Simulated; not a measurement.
# Ti2O: convergence and cost, part 2 of 4

Aim, for Ti2O: relax the cell with several choices of dispersion correction.

DFT r2SCAN, scalar-relativistic, plane waves, PAW for the base; runs at other levels say so in their headings and inputs. Earlier steps stand in the parts before. Steps at another level of theory say so in their titles or inputs.

## (4) Relaxing with dispersion correction D3(BJ)+ATM

input.yaml reads:

```yaml
crystal:
  lattice:
    - [2.9193980238, 0.0, 0.0]
    - [-1.4596990119, 2.5282728524, 0.0]
    - [0.0, 0.0, 4.713]
  atoms:
    - { symbol: Ti, position: [0.6666666667, 0.3333333333, 0.27874] }
    - { symbol: Ti, position: [0.3333333333, 0.6666666667, 0.72126] }
    - { symbol: O, position: [0.0, 0.0, 0.0] }
basis:
  ecutwfc: 500
kpoints:
  mp_grid: { grid: [18, 18, 10] }
hamiltonian:
  xc: r2scan
  dispersion: d3bjatm
scf:
  occupations: { method: gaussian, width: 0.1 }
output:
  forces: true
  stress: true
  eigenvalues: true
relax:
  adjacent_minimum: "off"
  f_tol: 0.01
  max_steps: 60
  cell: { stress_tol: 0.05 }
```

The run is started by

```bash
> dft run input.yaml --threads 1 --pin off --max-ram 2560MiB --backend cpu --events-out ev --progress --plain --runs-dir out
```

What it wrote:

```text
Warning: RAYON_NUM_THREADS=1 ignored (pool sized by the plan → 1); use --threads N
Engine: dft, x86_64-unknown-linux-gnu
Pseudopotentials: kind: paw
Pseudopotential: Ti, paw, valence charge 12, recommended cutoff 500 eV (meta_gga), Ti.paw
Pseudopotential: O, paw, valence charge 6, recommended cutoff 500 eV (meta_gga), O.paw
Functional definition: r2SCAN
  parameter k0 = 0.174
  parameter k1 = 0.065
  parameter a1 = 4.9479
  exchange = r2scan_x(k0 = k0, k1 = k1, a1 = a1)
  correlation = r2scan_c
Crystal: 3 atoms, lattice volume = 34.787 Å³
Basis set: ecut = 500 eV, 881 PW (Γ), exchange–correlation on 96×96×144 points (64 copies of the dense FFT grid, shifted against one another)
Bands: 19, of which v1, the nominal top of the filled ones, is band 15 counted from 1 (14 counted from 0)
Symmetry: 12 space group operations
Space group: P-3m1 (ITA 164), of the structure as read, at distance tolerance 3.3e-5 Å
k-points: 330 of 3240
Non-local potential: Ti, projectors of the file, l = 0: 3, l = 1: 2, l = 2: 3, l = 3: 1
Non-local potential: O, projectors of the file, l = 0: 2, l = 1: 2, l = 2: 1
PAW form: soft (Blöchl's): semilocal exchange-correlation on the pseudo side does not see the compensation charge
PAW frozen core: Ti, regenerated for the run's functional (the file was generated under x = pbe(κ = 0.804, μ = 0.2195149727645171), c = pbe(β = 0.06672455060314922))
PAW frozen core: O, regenerated for the run's functional (the file was generated under x = pbe(κ = 0.804, μ = 0.2195149727645171), c = pbe(β = 0.06672455060314922))
PAW one-centre angular grid: Ti, 590 points (default); XC on 160 Gauss nodes
PAW one-centre angular grid: O, 302 points (default); XC on 160 Gauss nodes
Initial density: superposition of atomic densities (neutral atoms: chi_scale 0, normalization atom), corrected by the library's trained network
Initial wavefunctions: pseudopotential atomic-orbital guess
Functional: x = r2scan, c = r2scan; τ floored in thin density (d = 2e-4 eV/Å³)
SCF iter   1: F=—  HF=-5581.046370 eV  |F-HF|=—  |Δ(HF+E_count)|=         —  Δρ=2.06e-2  dr2=1.42e-1  dr2_τ=1.09e-1  ethr=1.77e-3  ⟨swp⟩=4.2  Hψ=23718  notcnv=0
preconditioner: auto → none  [metal: Δε(μ)=0.006 eV  Ē_g=8.880 eV  σ=0.100 eV  W_gap=0.03  n_scr=8 (ndim 8)  ℏωp=23.6 eV  f_vac=0.000  D(μ)=0.76/eV (n_scr^D=2)  sad-step TF]
SCF iter   2: F=—  HF=-5581.172015 eV  |F-HF|=—  |Δ(HF+E_count)|=   1.26e-1  Δρ=8.76e-3  dr2=2.76e-2  dr2_τ=2.09e-3  ethr=4.73e-4  ⟨swp⟩=2.0  Hψ=12539  notcnv=0  defer=1
SCF iter   3: F=—  HF=-5581.172483 eV  |F-HF|=—  |Δ(HF+E_count)|=   4.68e-4  Δρ=3.50e-3  dr2=5.96e-3  dr2_τ=4.22e-4  ethr=9.20e-5  ⟨swp⟩=2.0  Hψ=10877  notcnv=0  defer=1
SCF iter   4: F=—  HF=-5581.172092 eV  |F-HF|=—  |Δ(HF+E_count)|=   3.91e-4  Δρ=2.64e-3  dr2=2.15e-3  dr2_τ=2.49e-4  ethr=1.99e-5  ⟨swp⟩=2.0  Hψ=9697  notcnv=0  defer=1
SCF iter   5: F=—  HF=-5581.171906 eV  |F-HF|=—  |Δ(HF+E_count)|=   1.86e-4  Δρ=8.14e-4  dr2=2.66e-4  dr2_τ=1.77e-5  ethr=7.18e-6  ⟨swp⟩=1.3  Hψ=9009  notcnv=0
SCF iter   6: F=—  HF=-5581.171904 eV  |F-HF|=—  |Δ(HF+E_count)|=   1.79e-6  Δρ=2.73e-4  dr2=2.15e-5  dr2_τ=1.13e-6  ethr=8.88e-7  ⟨swp⟩=2.2  Hψ=8538  notcnv=0
SCF iter   7: F=—  HF=-5581.171913 eV  |F-HF|=—  |Δ(HF+E_count)|=   9.20e-6  Δρ=4.15e-5  dr2=6.68e-7  dr2_τ=6.09e-8  ethr=7.18e-8  ⟨swp⟩=2.4  Hψ=9928  notcnv=0
SCF iter   8: F=-5581.171914 eV  HF=-5581.171914 eV  |F-HF|=1.14e-8  |Δ(HF+E_count)|=   1.02e-7  Δρ=6.80e-6  dr2=1.92e-8  dr2_τ=7.25e-10  ethr=3.33e-10  ⟨swp⟩=5.6  Hψ=25795  notcnv=0
SCF 1 converged in 8 iterations: F = -5581.171914 eV  dr2 = 1.92e-8
relax step   1: F+E_penalty+E_count = -5581.17191356 eV  Δ(F+E_penalty+E_count) = +0.000e0 eV  max|allowed force component| = 1.046e0 eV/Å  Δτ_max = 0.0000 Å  P = +7.071 GPa  Ω = 34.787 Å³  (8 SCF iters, dr2 threshold 1.00e-7 eV, accepted)
Crystal: 3 atoms, lattice volume = 36.719 Å³
Basis set: ecut = 500 eV, 953 PW (Γ), exchange–correlation on 96×96×144 points (64 copies of the dense FFT grid, shifted against one another)
Initial density: handed on by an earlier stage of this run
Initial wavefunctions: those handed on with the density
iter 1 solved again at ethr=1.28e-3 eV; its pass at ethr=3.10e-3 eV (dr2=3.84e-1 eV) is discarded
SCF iter   1: F=—  HF=-5581.022439 eV  |F-HF|=—  |Δ(HF+E_count)|=         —  Δρ=1.86e-2  dr2=3.90e-1  dr2_τ=6.56e-1  ethr=1.28e-3  ⟨swp⟩=1.0  Hψ=42807  notcnv=0
preconditioner: auto → Kerker (q_TF=auto, 2.638 Å⁻¹)  [metal: Δε(μ)=0.006 eV  Ē_g=6.182 eV  σ=0.100 eV  W_gap=0.04  n_scr=10 (ndim 8)  ℏωp=21.2 eV  f_vac=0.000  D(μ)=1.12/eV (n_scr^D=2)]
SCF iter   2: F=—  HF=-5581.246065 eV  |F-HF|=—  |Δ(HF+E_count)|=   2.24e-1  Δρ=9.81e-3  dr2=1.23e-1  dr2_τ=2.24e-3  ethr=1.28e-3  ⟨swp⟩=2.6  Hψ=10487  notcnv=0
SCF iter   3: F=—  HF=-5581.222437 eV  |F-HF|=—  |Δ(HF+E_count)|=   2.36e-2  Δρ=5.38e-3  dr2=3.73e-2  dr2_τ=1.61e-3  ethr=4.11e-4  ⟨swp⟩=2.0  Hψ=10181  notcnv=0
SCF iter   4: F=—  HF=-5581.213999 eV  |F-HF|=—  |Δ(HF+E_count)|=   8.44e-3  Δρ=2.15e-3  dr2=2.38e-3  dr2_τ=1.10e-4  ethr=1.24e-4  ⟨swp⟩=2.0  Hψ=8249  notcnv=0
SCF iter   5: F=—  HF=-5581.213636 eV  |F-HF|=—  |Δ(HF+E_count)|=   3.63e-4  Δρ=7.27e-4  dr2=1.55e-4  dr2_τ=2.62e-5  ethr=7.93e-6  ⟨swp⟩=2.9  Hψ=10377  notcnv=0
SCF iter   6: F=—  HF=-5581.213685 eV  |F-HF|=—  |Δ(HF+E_count)|=   4.91e-5  Δρ=2.87e-4  dr2=3.40e-5  dr2_τ=1.50e-6  ethr=5.18e-7  ⟨swp⟩=3.0  Hψ=11202  notcnv=0
SCF iter   7: F=—  HF=-5581.213688 eV  |F-HF|=—  |Δ(HF+E_count)|=   2.53e-6  Δρ=7.18e-5  dr2=2.14e-6  dr2_τ=9.83e-8  ethr=1.13e-7  ⟨swp⟩=2.0  Hψ=7957  notcnv=0
SCF iter   8: F=—  HF=-5581.213688 eV  |F-HF|=—  |Δ(HF+E_count)|=   3.78e-8  Δρ=2.94e-5  dr2=4.18e-7  dr2_τ=7.59e-9  ethr=1.00e-9  ⟨swp⟩=5.5  Hψ=29489  notcnv=0
SCF iter   9: F=-5581.213688 eV  HF=-5581.213688 eV  |F-HF|=9.91e-9  |Δ(HF+E_count)|=   5.23e-8  Δρ=7.27e-6  dr2=2.64e-8  dr2_τ=4.79e-10  ethr=1.00e-9  ⟨swp⟩=4.0  Hψ=18829  notcnv=0
the search or the solves at the SCF's close seem to have found levels that the self-consistency loop had missed (the run counts 1). By its estimate they hold under 1e-12 electrons; where the run keeps them, the occupations were computed again with them
SCF 2 converged in 9 iterations: F = -5581.213688 eV  dr2 = 2.64e-8
relax step   2: F+E_penalty+E_count = -5581.21368756 eV  Δ(F+E_penalty+E_count) = -4.177e-2 eV  max|allowed force component| = 4.190e-1 eV/Å  Δτ_max = 0.0648 Å  P = -3.548 GPa  Ω = 36.719 Å³  energy of the carried Pulay correction = -1.369e-3 eV  (9 SCF iters, dr2 threshold 3.00e-7 eV, accepted)
Crystal: 3 atoms, lattice volume = 36.138 Å³
Basis set: ecut = 500 eV, 941 PW (Γ), exchange–correlation on 96×96×144 points (64 copies of the dense FFT grid, shifted against one another)
iter 1 solved again at ethr=8.88e-5 eV; its pass at ethr=3.10e-3 eV (dr2=2.66e-2 eV) is discarded
SCF iter   1: F=—  HF=-5581.210558 eV  |F-HF|=—  |Δ(HF+E_count)|=         —  Δρ=5.67e-3  dr2=2.77e-2  dr2_τ=5.45e-2  ethr=8.88e-5  ⟨swp⟩=1.0  Hψ=41344  notcnv=0
preconditioner: auto → Kerker (q_TF=auto, 2.645 Å⁻¹)  [metal: Δε(μ)=0.008 eV  Ē_g=8.569 eV  σ=0.100 eV  W_gap=0.04  n_scr=10 (ndim 8)  ℏωp=23.1 eV  f_vac=0.000  D(μ)=0.95/eV (n_scr^D=2)]
SCF iter   2: F=—  HF=-5581.248154 eV  |F-HF|=—  |Δ(HF+E_count)|=   3.76e-2  Δρ=2.89e-3  dr2=9.90e-3  dr2_τ=1.96e-4  ethr=8.88e-5  ⟨swp⟩=2.1  Hψ=10473  notcnv=0
SCF iter   3: F=—  HF=-5581.246218 eV  |F-HF|=—  |Δ(HF+E_count)|=   1.94e-3  Δρ=1.63e-3  dr2=2.75e-3  dr2_τ=1.53e-4  ethr=3.30e-5  ⟨swp⟩=2.0  Hψ=7240  notcnv=0
SCF iter   4: F=—  HF=-5581.245639 eV  |F-HF|=—  |Δ(HF+E_count)|=   5.80e-4  Δρ=5.96e-4  dr2=1.58e-4  dr2_τ=1.21e-5  ethr=9.16e-6  ⟨swp⟩=2.0  Hψ=7973  notcnv=0
SCF iter   5: F=—  HF=-5581.245634 eV  |F-HF|=—  |Δ(HF+E_count)|=   5.00e-6  Δρ=1.92e-4  dr2=1.05e-5  dr2_τ=1.46e-6  ethr=5.28e-7  ⟨swp⟩=2.7  Hψ=10266  notcnv=0
SCF iter   6: F=—  HF=-5581.245639 eV  |F-HF|=—  |Δ(HF+E_count)|=   5.02e-6  Δρ=7.39e-5  dr2=1.59e-6  dr2_τ=1.43e-7  ethr=3.51e-8  ⟨swp⟩=2.1  Hψ=8948  notcnv=0
SCF iter   7: F=-5581.245639 eV  HF=-5581.245639 eV  |F-HF|=3.73e-9  |Δ(HF+E_count)|=   4.82e-7  Δρ=2.16e-5  dr2=1.41e-7  dr2_τ=6.86e-9  ethr=1.00e-9  ⟨swp⟩=5.4  Hψ=26157  notcnv=0
SCF 3 converged in 7 iterations: F = -5581.245639 eV  dr2 = 1.41e-7
relax step   3: F+E_penalty+E_count = -5581.24563940 eV  Δ(F+E_penalty+E_count) = -3.195e-2 eV  max|allowed force component| = 4.302e-2 eV/Å  Δτ_max = 0.0180 Å  P = -0.876 GPa  Ω = 36.138 Å³  energy of the carried Pulay correction = -9.651e-4 eV  (7 SCF iters, dr2 threshold 3.00e-7 eV, accepted)
Crystal: 3 atoms, lattice volume = 35.980 Å³
iter 1 solved again at ethr=4.04e-6 eV; its pass at ethr=3.10e-3 eV (dr2=1.21e-3 eV) is discarded
SCF iter   1: F=—  HF=-5581.245244 eV  |F-HF|=—  |Δ(HF+E_count)|=         —  Δρ=1.05e-3  dr2=1.10e-3  dr2_τ=1.72e-3  ethr=4.04e-6  ⟨swp⟩=1.6  Hψ=38206  notcnv=0
preconditioner: auto → Kerker (q_TF=auto, 2.647 Å⁻¹)  [metal: Δε(μ)=0.010 eV  Ē_g=8.628 eV  σ=0.100 eV  W_gap=0.06  n_scr=10 (ndim 8)  ℏωp=23.2 eV  f_vac=0.000  D(μ)=0.92/eV (n_scr^D=2)]
SCF iter   2: F=—  HF=-5581.246610 eV  |F-HF|=—  |Δ(HF+E_count)|=   1.37e-3  Δρ=5.55e-4  dr2=3.72e-4  dr2_τ=8.42e-6  ethr=3.65e-6  ⟨swp⟩=2.2  Hψ=10081  notcnv=0
SCF iter   3: F=—  HF=-5581.246538 eV  |F-HF|=—  |Δ(HF+E_count)|=   7.15e-5  Δρ=3.25e-4  dr2=1.21e-4  dr2_τ=6.30e-6  ethr=1.24e-6  ⟨swp⟩=2.0  Hψ=7324  notcnv=0
SCF iter   4: F=—  HF=-5581.246510 eV  |F-HF|=—  |Δ(HF+E_count)|=   2.83e-5  Δρ=1.16e-4  dr2=6.22e-6  dr2_τ=3.92e-7  ethr=4.02e-7  ⟨swp⟩=2.0  Hψ=7983  notcnv=0
SCF iter   5: F=—  HF=-5581.246510 eV  |F-HF|=—  |Δ(HF+E_count)|=   3.35e-7  Δρ=3.99e-5  dr2=4.03e-7  dr2_τ=5.44e-8  ethr=2.07e-8  ⟨swp⟩=2.3  Hψ=8585  notcnv=0
SCF iter   6: F=-5581.246510 eV  HF=-5581.246510 eV  |F-HF|=4.18e-10  |Δ(HF+E_count)|=   2.58e-7  Δρ=1.33e-5  dr2=5.29e-8  dr2_τ=4.26e-9  ethr=1.00e-9  ⟨swp⟩=5.2  Hψ=25886  notcnv=0
SCF 4 converged in 6 iterations: F = -5581.246510 eV  dr2 = 5.29e-8
relax step   4: F+E_penalty+E_count = -5581.24651006 eV  Δ(F+E_penalty+E_count) = -8.707e-4 eV  max|allowed force component| = 2.414e-2 eV/Å  Δτ_max = 0.0030 Å  P = -0.033 GPa  Ω = 35.980 Å³  energy of the carried Pulay correction = -8.542e-4 eV  (6 SCF iters, dr2 threshold 3.00e-7 eV, accepted)
Crystal: 3 atoms, lattice volume = 35.977 Å³
iter 1 solved again at ethr=1.55e-7 eV; its pass at ethr=3.10e-3 eV (dr2=4.65e-5 eV) is discarded
SCF iter   1: F=—  HF=-5581.246462 eV  |F-HF|=—  |Δ(HF+E_count)|=         —  Δρ=2.37e-4  dr2=4.33e-5  dr2_τ=1.88e-4  ethr=1.55e-7  ⟨swp⟩=1.1  Hψ=34534  notcnv=0
preconditioner: auto → Kerker (q_TF=auto, 2.647 Å⁻¹)  [metal: Δε(μ)=0.006 eV  Ē_g=8.646 eV  σ=0.100 eV  W_gap=0.04  n_scr=10 (ndim 8)  ℏωp=23.2 eV  f_vac=0.000  D(μ)=0.93/eV (n_scr^D=2)]
SCF iter   2: F=—  HF=-5581.246553 eV  |F-HF|=—  |Δ(HF+E_count)|=   9.09e-5  Δρ=1.33e-4  dr2=1.76e-5  dr2_τ=1.95e-7  ethr=1.44e-7  ⟨swp⟩=2.1  Hψ=10136  notcnv=0
SCF iter   3: F=—  HF=-5581.246544 eV  |F-HF|=—  |Δ(HF+E_count)|=   8.71e-6  Δρ=5.23e-5  dr2=2.13e-6  dr2_τ=8.47e-8  ethr=5.86e-8  ⟨swp⟩=2.1  Hψ=7941  notcnv=0
SCF iter   4: F=—  HF=-5581.246543 eV  |F-HF|=—  |Δ(HF+E_count)|=   4.74e-7  Δρ=2.36e-5  dr2=3.47e-7  dr2_τ=1.93e-8  ethr=7.11e-9  ⟨swp⟩=2.0  Hψ=7278  notcnv=0
SCF iter   5: F=-5581.246543 eV  HF=-5581.246543 eV  |F-HF|=3.75e-9  |Δ(HF+E_count)|=   2.94e-8  Δρ=9.83e-6  dr2=2.03e-8  dr2_τ=2.40e-9  ethr=1.21e-10  ⟨swp⟩=3.0  Hψ=23706  notcnv=0
SCF 5 converged in 5 iterations: F = -5581.246543 eV  dr2 = 2.03e-8
relax step   5: F+E_penalty+E_count = -5581.24654341 eV  Δ(F+E_penalty+E_count) = -3.335e-5 eV  max|allowed force component| = 1.676e-3 eV/Å  Δτ_max = 0.0012 Å  P = +0.004 GPa  Ω = 35.977 Å³  energy of the carried Pulay correction = -8.521e-4 eV  (5 SCF iters, dr2 threshold 3.64e-8 eV, accepted)
Initial wavefunctions: pseudopotential atomic-orbital guess (no wavefunctions were taken with the density)
iter 1 solved again at ethr=8.01e-9 eV; its pass at ethr=3.10e-3 eV (dr2=2.40e-6 eV) is discarded
SCF iter   1: F=—  HF=-5581.247353 eV  |F-HF|=—  |Δ(HF+E_count)|=         —  Δρ=2.24e-4  dr2=6.63e-7  dr2_τ=3.54e-6  ethr=8.01e-9  ⟨swp⟩=3.2  Hψ=42708  notcnv=0
preconditioner: auto → Kerker (q_TF=auto, 2.647 Å⁻¹)  [metal: Δε(μ)=0.006 eV  Ē_g=8.643 eV  σ=0.100 eV  W_gap=0.04  n_scr=10 (ndim 8)  ℏωp=23.2 eV  f_vac=0.000  D(μ)=0.93/eV (n_scr^D=2)]
SCF iter   2: F=—  HF=-5581.247396 eV  |F-HF|=—  |Δ(HF+E_count)|=   4.25e-5  Δρ=1.15e-4  dr2=2.11e-7  dr2_τ=1.80e-6  ethr=2.21e-9  ⟨swp⟩=2.0  Hψ=8381  notcnv=0
SCF iter   3: F=—  HF=-5581.247412 eV  |F-HF|=—  |Δ(HF+E_count)|=   1.64e-5  Δρ=9.49e-6  dr2=9.69e-9  dr2_τ=8.23e-9  ethr=7.02e-10  ⟨swp⟩=2.0  Hψ=10560  notcnv=0
SCF iter   4: F=—  HF=-5581.247412 eV  |F-HF|=—  |Δ(HF+E_count)|=   3.33e-8  Δρ=2.33e-6  dr2=1.14e-9  dr2_τ=4.79e-10  ethr=3.23e-11  ⟨swp⟩=2.0  Hψ=8592  notcnv=0
SCF iter   5: F=—  HF=-5581.247412 eV  |F-HF|=—  |Δ(HF+E_count)|=   3.12e-9  Δρ=1.13e-6  dr2=2.46e-10  dr2_τ=5.52e-11  ethr=3.80e-12  ⟨swp⟩=3.0  Hψ=11511  notcnv=0
SCF iter   6: F=—  HF=-5581.247412 eV  |F-HF|=—  |Δ(HF+E_count)|=  2.65e-10  Δρ=4.27e-7  dr2=3.97e-11  dr2_τ=1.21e-11  ethr=1.00e-12  ⟨swp⟩=2.8  Hψ=9936  notcnv=0
SCF iter   7: F=-5581.247412 eV  HF=-5581.247412 eV  |F-HF|=9.09e-13  |Δ(HF+E_count)|=  1.01e-10  Δρ=8.20e-8  dr2=4.47e-12  dr2_τ=2.43e-13  ethr=1.00e-12  ⟨swp⟩=5.0  Hψ=24190  notcnv=0
SCF 6 converged in 7 iterations: F = -5581.247412 eV  dr2 = 4.47e-12
relax step   6: F+E_penalty+E_count = -5581.24741203 eV  Δ(F+E_penalty+E_count) = -8.686e-4 eV  max|allowed force component| = 1.758e-3 eV/Å  Δτ_max = 0.0000 Å  P = +0.009 GPa  Ω = 35.977 Å³  stress off target by 1.86e-2 GPa  SCF on the basis re-selected at this cell (its energy is not comparable with the rows above)  (7 SCF iters)
basis re-selected at this cell: Δ(F+E_penalty+E_count) = -8.686e-4 eV, ΔP = +0.004 GPa vs the last step (what re-selecting the basis moved, of the pressure what is left beyond the Pulay correction that the steps carried, after the strain that the cell walked since its last selection, with what the two solves' SCF thresholds leave and, on support functions, any second-order correction that the steps lacked; it is no measure of the basis error at this ecutwfc). This SCF's stress stands 1.86e-2 GPa from its target on what of the cell is left free (relax.cell.stress_tol is 5.00e-2 GPa) and its largest allowed force component is 1.76e-3 eV/Å (relax.f_tol is 1.00e-2 eV/Å): within both
SCF converged after 7 iterations
Free energy (F): -5581.247412 eV
Harris-Foulkes:  -5581.247412 eV  (|F-HF|=9.09e-13)
Internal energy: -5581.242774 eV  (E = F + TS)
E sigma→0 (E₀):  -5581.245093 eV
Entropy (-TS):   -0.004638 eV (-1.546 meV/atom)
Fermi energy:    15.650226 eV
--- Per-component energies (eV) ---
  E_band       = -285.498689
  E_kinetic    = 725.914814
  E_local      = -1732.787665  (includes V_loc(G=0)·N_el)
  E_nonlocal   = 61.269322
  E_hartree    = 703.251949
  E_xc         = -261.659234
  E_vxc        = -374.274070  (∫ρ·V_xc dr)
  E_paw        = -2273.461572  (= ΣΔE_a)
  E_vpaw       = -396.953412  (= ΣTr[D̂ρ^β])
  E_aug_tail   = 0.001133  (compensation charges beyond the density's cutoff)
  E_vtau       = 24.827326  (kinetic-family band-sum trace: ∫τ·v_τ [+ j·A + Jᵃ·Aᵃ] dr)
  E_ewald      = -2802.681640
  E_disp       = -0.551026  (pairwise vdW)
  E_core_change = -0.538855  (= ΣΔE_core)
  E_smearing   = -0.004638  (= −TS)
  E_closure    = 0.000000  (closes the sum)
  Σ components = -5581.247412   (vs F -5581.247412, Δ=0.00e0)
--- Forces (eV/Å), atoms counted from 1 ---
  atom   1  Ti     0.00000000     0.00000000    -0.00175820
  atom   2  Ti    -0.00000000    -0.00000000     0.00175820
  atom   3  O      0.00000000    -0.00000000     0.00000000
  max |Σ_I F_I| component: 9.25e-18 eV/Å
--- Stress (GPa, compression-positive) ---
        0.018580      -0.000000       0.000000
        0.000000       0.018580       0.000000
        0.000000       0.000000      -0.010743
  P = ⅓ Tr σ = 0.0088 GPa (0.088 kbar)
--- Band table (eV; the first three rows and the last of 330) ---
  k-point 0: bands = ["-44.0362", "-43.9019", "-19.6595", "-18.9562", "-18.9562", "-18.8852", "-18.8685", "-18.8685", "-6.9279", "7.5175", "9.2214", "9.2214", "11.5051", "15.2767", "15.8504", "16.2268", "16.2268", "16.7635", "16.7635"]
  k-point 1: bands = ["-44.0336", "-43.9045", "-19.6420", "-18.9549", "-18.9549", "-18.9050", "-18.8697", "-18.8697", "-6.9221", "7.4672", "9.2149", "9.2149", "11.6315", "15.1100", "16.0157", "16.2014", "16.2014", "16.7239", "16.7239"]
  k-point 2: bands = ["-44.0264", "-43.9120", "-19.5910", "-18.9617", "-18.9516", "-18.9516", "-18.8730", "-18.8730", "-6.9071", "7.3441", "9.1980", "9.1980", "11.9780", "14.8068", "16.0964", "16.0964", "16.3009", "16.8361", "16.8361"]
  k-point 329: bands = ["-43.8826", "-43.8826", "-19.4133", "-19.4133", "-19.3138", "-19.2953", "-18.9769", "-18.9769", "-6.4250", "7.5650", "7.5650", "8.2967", "14.0956", "14.6537", "14.6537", "16.9304", "16.9304", "17.1803", "18.5042"]
--- Relaxed structure (5 steps of the walk, 5 accepted, 1 SCFs on fresh bases) ---
  F+E_penalty+E_count = -5581.24741203 eV   max|allowed force component| = 1.758e-3 eV/Å   (the final SCF, on the basis selected at the relaxed cell)
  cell:  # Å, volume = 35.9771 Å³
    - [2.941663113491548, -4.5934610712148325e-33, 9.823170410740381e-18]
    - [-1.470831556745774, 2.547554985659307, -4.911585205370188e-18]
    - [1.5858270015978535e-17, -4.194018649042117e-33, 4.80075767454251]
  atoms:
    - { symbol: Ti, position: [0.6666666666666667, 0.33333333333333337, 0.26920235559109934] }
    - { symbol: Ti, position: [0.33333333333333337, 0.6666666666666667, 0.7307976444089008] }
    - { symbol: O, position: [1.1779701184960533e-35, 2.5391905289163037e-35, -3.067266914167917e-20] }
```

Run time: 3.4 min. Hardware: 1 thread of Intel Xeon Platinum 8259CL at 2.50GHz (Skylake/Cascade Lake), shared host; peak memory 0.69 GiB.

Step by step:

```csv
step,E - E(step 1) (eV/cell),largest force component (eV/Å),pressure (GPa),volume (Å³)
1,0.0000,1.0457,7.07,34.79
2,-0.0418,0.4190,-3.55,36.72
3,-0.0737,0.0430,-0.88,36.14
4,-0.0746,0.0241,-0.03,35.98
5,-0.0746,0.0017,0.00,35.98
6,-0.0755,0.0018,0.01,35.98
```

Step 1 is the start. Step 6 repeats the geometry before it on a plane-wave basis chosen anew for that cell, so its energy need not be comparable with the rows above.

|  | before | after | change |
| --- | --- | --- | --- |
| a (Å) | 2.919 | 2.942 | +0.8 % |
| b (Å) | 2.919 | 2.942 | +0.8 % |
| c (Å) | 4.713 | 4.801 | +1.9 % |
| volume (Å³/atom) | 11.60 | 11.99 | +3.4 % |
| shortest distance (Å) | 2.137 | 2.134 | -0.1 % |
| space group (0.01 Å) | P-3m1 | P-3m1 | same |

The run keeps the 12 symmetry operations of the start, so it could not have lowered the symmetry.

This run gives -1860.4150 eV/atom at zero smearing, volume 11.99 Å³/atom and no gap on the mesh.

[end of part 2 of 4]
